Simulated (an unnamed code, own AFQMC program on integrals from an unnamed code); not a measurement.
# ZrC (singlet): quantum Monte Carlo beside coupled cluster at distance Zr1–C2 = 3.160 Å, def2-SVP, part 2 of 2

unnamed code, Gaussian basis, and an in-house AFQMC program on its integrals; all values are calculated; def2-SVP, frozen cores. Earlier steps stand in the parts before.

### 12 CCSD(T) on UHF

The input, in.yaml:

```yaml
crystal:
  periodic: [false, false, false]
  atoms:
    - {symbol: Zr, position_ang: [0.000000, 0.000000, 0.000000]}
    - {symbol: C, position_ang: [0.000000, 0.000000, 3.160000]}
basis:
  gaussian: {orbitals: def2-SVP}
magnetization: {spin_polarized: true, initial_magnetization: 0}
correlation: {method: ccsd_t, electrons: outside_noble_gas, hamiltonian_folder: ham}
```

Started as:

```bash
$ dft run in.yaml --threads 1 --pin off --events-out ev --progress --plain --max-ram 1382MiB
```

The log of the run, cut to the lines that bear on the results:

```text
Functional definition: HF
  name "HF"
  cite "Fock, Z. Phys. 61, 126 (1930) doi:10.1007/BF01340294"
  parent pbe
[...]
474 factors; integrals over basis functions are off by at most 4.2e-4 eV
[...]
mean field -2288.80935716 eV, -84.1121924648 hartree, gradient 2.8e-6 eV, S^2 2.910978; 50 other end points of the search recorded, 0 dependent functions left out
determinant -2288.80935716 eV, -84.1121924648 hartree, with singles and doubles -2291.69401333 eV, -84.2182016238 hartree
determinant -2288.78534404 eV, -84.1113099991 hartree, with singles and doubles -2291.67545110 eV, -84.2175194744 hartree
determinant -2288.70940011 eV, -84.1085191109 hartree, with singles and doubles -2291.61931712 eV, -84.2154565889 hartree
determinant -2287.75796820 eV, -84.0735546335 hartree, with singles and doubles -2290.63801983 eV, -84.1793945786 hartree
[...]
determinant -2288.80935716 eV, -84.1121924648 hartree, with singles and doubles -2291.70765087 eV, -84.2187027944 hartree
determinant -2288.78534404 eV, -84.1113099991 hartree, with singles and doubles -2291.69197280 eV, -84.2181266360 hartree
determinant -2288.70940011 eV, -84.1085191109 hartree, with singles and doubles -2291.64391440 eV, -84.2163605222 hartree
determinant -2280.43334163 eV, -83.8043795715 hartree, with singles and doubles -2288.80853252 eV, -84.1121621601 hartree
5 core orbitals not correlated: weight in the atoms' cores, before any rotation towards them, 0.999 or more for the frozen orbitals, at most 0.000 for the correlated occupied ones
reference -2288.80935716 eV, -84.1121924648 hartree; 4, 4 occupied and 36, 36 virtual orbitals, 474 factors
second order -2.23494767 eV of doubles, -0.00000000 eV of singles
cycle   1  -2.89829114 eV  change    2.6e-6 eV  update   5.9e-6
[...]
cycle   3  -2.89828321 eV  change    2.9e-6 eV  update   4.6e-6
perturbative correction -0.12710342 eV, -0.0046709647 hartree
Total energy: -2291.83474379 eV, -84.2233733729 hartree
```

Wall time 26 s (1 thread of Arm Neoverse V2, shared host).

From the report: ⟨S²⟩ of the determinant 2.911 (pure singlet: 0.00); correlation -3.0254 eV; T1 0.054; largest double amplitude 0.05. The determinant is far from a pure spin state, so its energy mixes those of several spin states (harmless only where they are near-degenerate, as at dissociation).

This run also writes the integrals to the folder ham.

### 13 CCSDT(Q) on UHF

Edit in.yaml of step 12 so:

```diff
@@ -8,2 +8,2 @@
 magnetization: {spin_polarized: true, initial_magnetization: 0}
-correlation: {method: ccsd_t, electrons: outside_noble_gas, hamiltonian_folder: ham}
+correlation: {method: ccsdt_q, electrons: outside_noble_gas}
```

Same command.

The log of the run, cut to the lines that bear on the results:

```text
Functional definition: HF
  name "HF"
  cite "Fock, Z. Phys. 61, 126 (1930) doi:10.1007/BF01340294"
  parent pbe
[...]
787 factors; integrals over basis functions are off by at most 1.7e-7 eV
[...]
mean field -2288.80937962 eV, -84.1121932905 hartree, gradient 2.8e-6 eV, S^2 2.910977; 52 other end points of the search recorded, 0 dependent functions left out
determinant -2288.80937962 eV, -84.1121932905 hartree, with singles and doubles -2291.69405518 eV, -84.2182031618 hartree
determinant -2288.78536653 eV, -84.1113108255 hartree, with singles and doubles -2291.67549312 eV, -84.2175210186 hartree
determinant -2288.70942487 eV, -84.1085200210 hartree, with singles and doubles -2291.61936304 eV, -84.2154582762 hartree
determinant -2288.62940855 eV, -84.1055794756 hartree, with singles and doubles -2291.59983688 eV, -84.2147407031 hartree
[...]
determinant -2288.78536653 eV, -84.1113108255 hartree, with singles and doubles -2291.69201439 eV, -84.2181281643 hartree
determinant -2288.70942487 eV, -84.1085200210 hartree, with singles and doubles -2291.64396049 eV, -84.2163622161 hartree
determinant -2288.62940855 eV, -84.1055794756 hartree, with singles and doubles -2291.64176589 eV, -84.2162815660 hartree
determinant -2280.43344058 eV, -83.8043832081 hartree, with singles and doubles -2288.80859701 eV, -84.1121645298 hartree
5 core orbitals not correlated: weight in the atoms' cores, before any rotation towards them, 0.999 or more for the frozen orbitals, at most 0.000 for the correlated occupied ones
reference -2288.80937962 eV, -84.1121932905 hartree; 4, 4 occupied and 36, 36 virtual orbitals, 787 factors
second order -2.23495799 eV of doubles, -0.00000000 eV of singles
cycle   1  -2.62128089 eV  change   -3.9e-1 eV  update   7.8e-2
[...]
cycle   7  -3.09761516 eV  change    3.1e-7 eV  update   3.5e-7
perturbative correction -0.02308807 eV, -0.0008484708 hartree
Total energy: -2291.93008285 eV, -84.2268770188 hartree
```

It took 80 s on 1 thread of Arm Neoverse V2, shared host; peak memory 0.27 GiB.

From the report: ⟨S²⟩ of the determinant 2.911 (pure singlet: 0.00); correlation -3.1207 eV; T1 0.075; largest double amplitude 0.12. The determinant is far from a pure spin state, so its energy mixes those of several spin states (harmless only where they are near-degenerate, as at dissociation).

### 14 Phaseless AFQMC, CISD trial on UHF

It reads the integrals that the CCSD(T) run on this determinant wrote.

Started as:

```bash
$ afqmc ham --method phaseless --trial cisd --walkers 60 --populations 1 --least-time 40 --time-step 0.005 --steps-per-block 50 --equilibration-blocks 40 --max-blocks 300 --target-error 0.00068 --factor-cut 1e-05 --start spin_pure --seed 2768 --release-times 0.24,0.6,1.2,2,3,4.2 --release-step 0.04 --release-every 4 --taylor-order 6
```

The log of the run:

```text
orbitals 40  electrons 4 4  factors 303 of 474
reference energy -84.11219246 Eh
CCSD correlation -0.10650995 Eh in 32 cycles, weight of the determinant in the CISD state 0.8732
energy of the start -84.197273 Eh
 block  time / (1/Eh)  mean weight  energy / Eh
     1     0.250  1.0010  -84.205841
     2     0.500  1.0014  -84.209593
     3     0.750  1.0013  -84.211177
     4     1.000  1.0001  -84.216718
     5     1.250  1.0000  -84.218089
     6     1.500  0.9985  -84.225977
     7     1.750  0.9999  -84.224445
     8     2.000  0.9995  -84.225010
     9     2.250  1.0005  -84.226306
    10     2.500  0.9992  -84.229394
    17     4.250  1.0004  -84.231527
    25     6.250  0.9998  -84.224260
    33     8.250  0.9989  -84.226432
    41    10.250  0.9999  -84.225086
    49    12.250  1.0017  -84.225068
    57    14.250  1.0003  -84.219598
    65    16.250  1.0008  -84.219420
    73    18.250  0.9986  -84.219825
    81    20.250  0.9985  -84.217938
    89    22.250  1.0030  -84.213991
    97    24.250  0.9980  -84.224781
   105    26.250  0.9979  -84.225231
   113    28.250  1.0013  -84.229689
   121    30.250  1.0002  -84.233824
   129    32.250  1.0023  -84.234235
   137    34.250  1.0015  -84.244482
   145    36.250  0.9959  -84.216266
   153    38.250  0.9999  -84.221879
   161    40.250  1.0027  -84.226784
   169    42.250  1.0003  -84.228852
   177    44.250  1.0008  -84.223821
   185    46.250  1.0019  -84.232445
   193    48.250  0.9989  -84.220739
   201    50.250  1.0006  -84.220716
   209    52.250  1.0028  -84.224016
   217    54.250  1.0010  -84.228754
   225    56.250  1.0012  -84.223023
   233    58.250  1.0035  -84.215215
   241    60.250  1.0025  -84.222121
   249    62.250  0.9973  -84.229545
   257    64.250  0.9983  -84.225212
   265    66.250  1.0006  -84.219102
   273    68.250  0.9993  -84.216889
   281    70.250  1.0019  -84.227172
   289    72.250  1.0026  -84.217357
   297    74.250  0.9977  -84.224212
   305    76.250  0.9997  -84.223010
   313    78.250  1.0014  -84.231672
   321    80.250  1.0027  -84.222101
   329    82.250  0.9996  -84.222964
   337    84.250  1.0003  -84.219503
blocks merged  error / Eh  count
     1  0.000349  300
     2  0.000438  150
     4  0.000562  75
     8  0.000695  37
    16  0.000810  18
    32  0.001071  9
released: time / (1/Eh)  energy / Eh  error  mean overlap
  0.24  -84.225274  0.000971  0.9967
  0.60  -84.226048  0.000945  1.0011
  1.20  -84.228557  0.001349  0.9966
  2.00  -84.228305  0.001825  1.0442
  3.00  -84.232242  0.003248  1.0216
  4.20  -84.224747  0.007136  1.1389
energy -84.223474 +/- 0.000810 Eh
```

Energy -2291.8375 ± 0.0220 eV. Caveats: constraint bias not in the error. The error still grows with block length (0.0189 to 0.0292 eV), so the bar may be too small.

### 15 All levels side by side

On the UHF determinant, counted from CCSDT(Q) (a yardstick, not exact):

| level | energy (eV) | from CCSDT(Q) (meV) | statistical error (meV) |
| --- | --- | --- | --- |
| HF | -2288.8094 | +3120.7 |  |
| MP2 | -2291.0443 | +885.8 |  |
| CCSD | -2291.7076 | +222.4 |  |
| CCSD(T) | -2291.8347 | +95.3 |  |
| CCSDT(Q) | -2291.9301 | 0.0 |  |
| Phaseless AFQMC, CISD trial, step 0.005, 60 walkers | -2291.8375 | +92.6 | 22.0 |

The functionals' totals stand on their own zeros and serve differences with other points: PBE -2304.799 eV; r2SCAN -2306.075 eV; PBE0 -2304.301 eV; B3LYP -2306.480 eV; wB97M-V -2303.124 eV; B2PLYP -2300.435 eV.

### 16 Results

What follows sums up all 2 parts.

| quantity | value |
| --- | --- |
| CCSD(T) on UHF from CCSDT(Q) | +95.3 meV |
| Phaseless AFQMC, CISD trial on UHF from CCSDT(Q) | +92.6 ± 22.0 meV |

**Reading.** On UHF the phaseless walk with the CISD trial lies +92.6 meV from CCSDT(Q), 4 times its error bar. Error bars are statistical and leave out the constraint, the time step and what remains of the start. Zr carries a core potential, and spin-orbit coupling is left out.
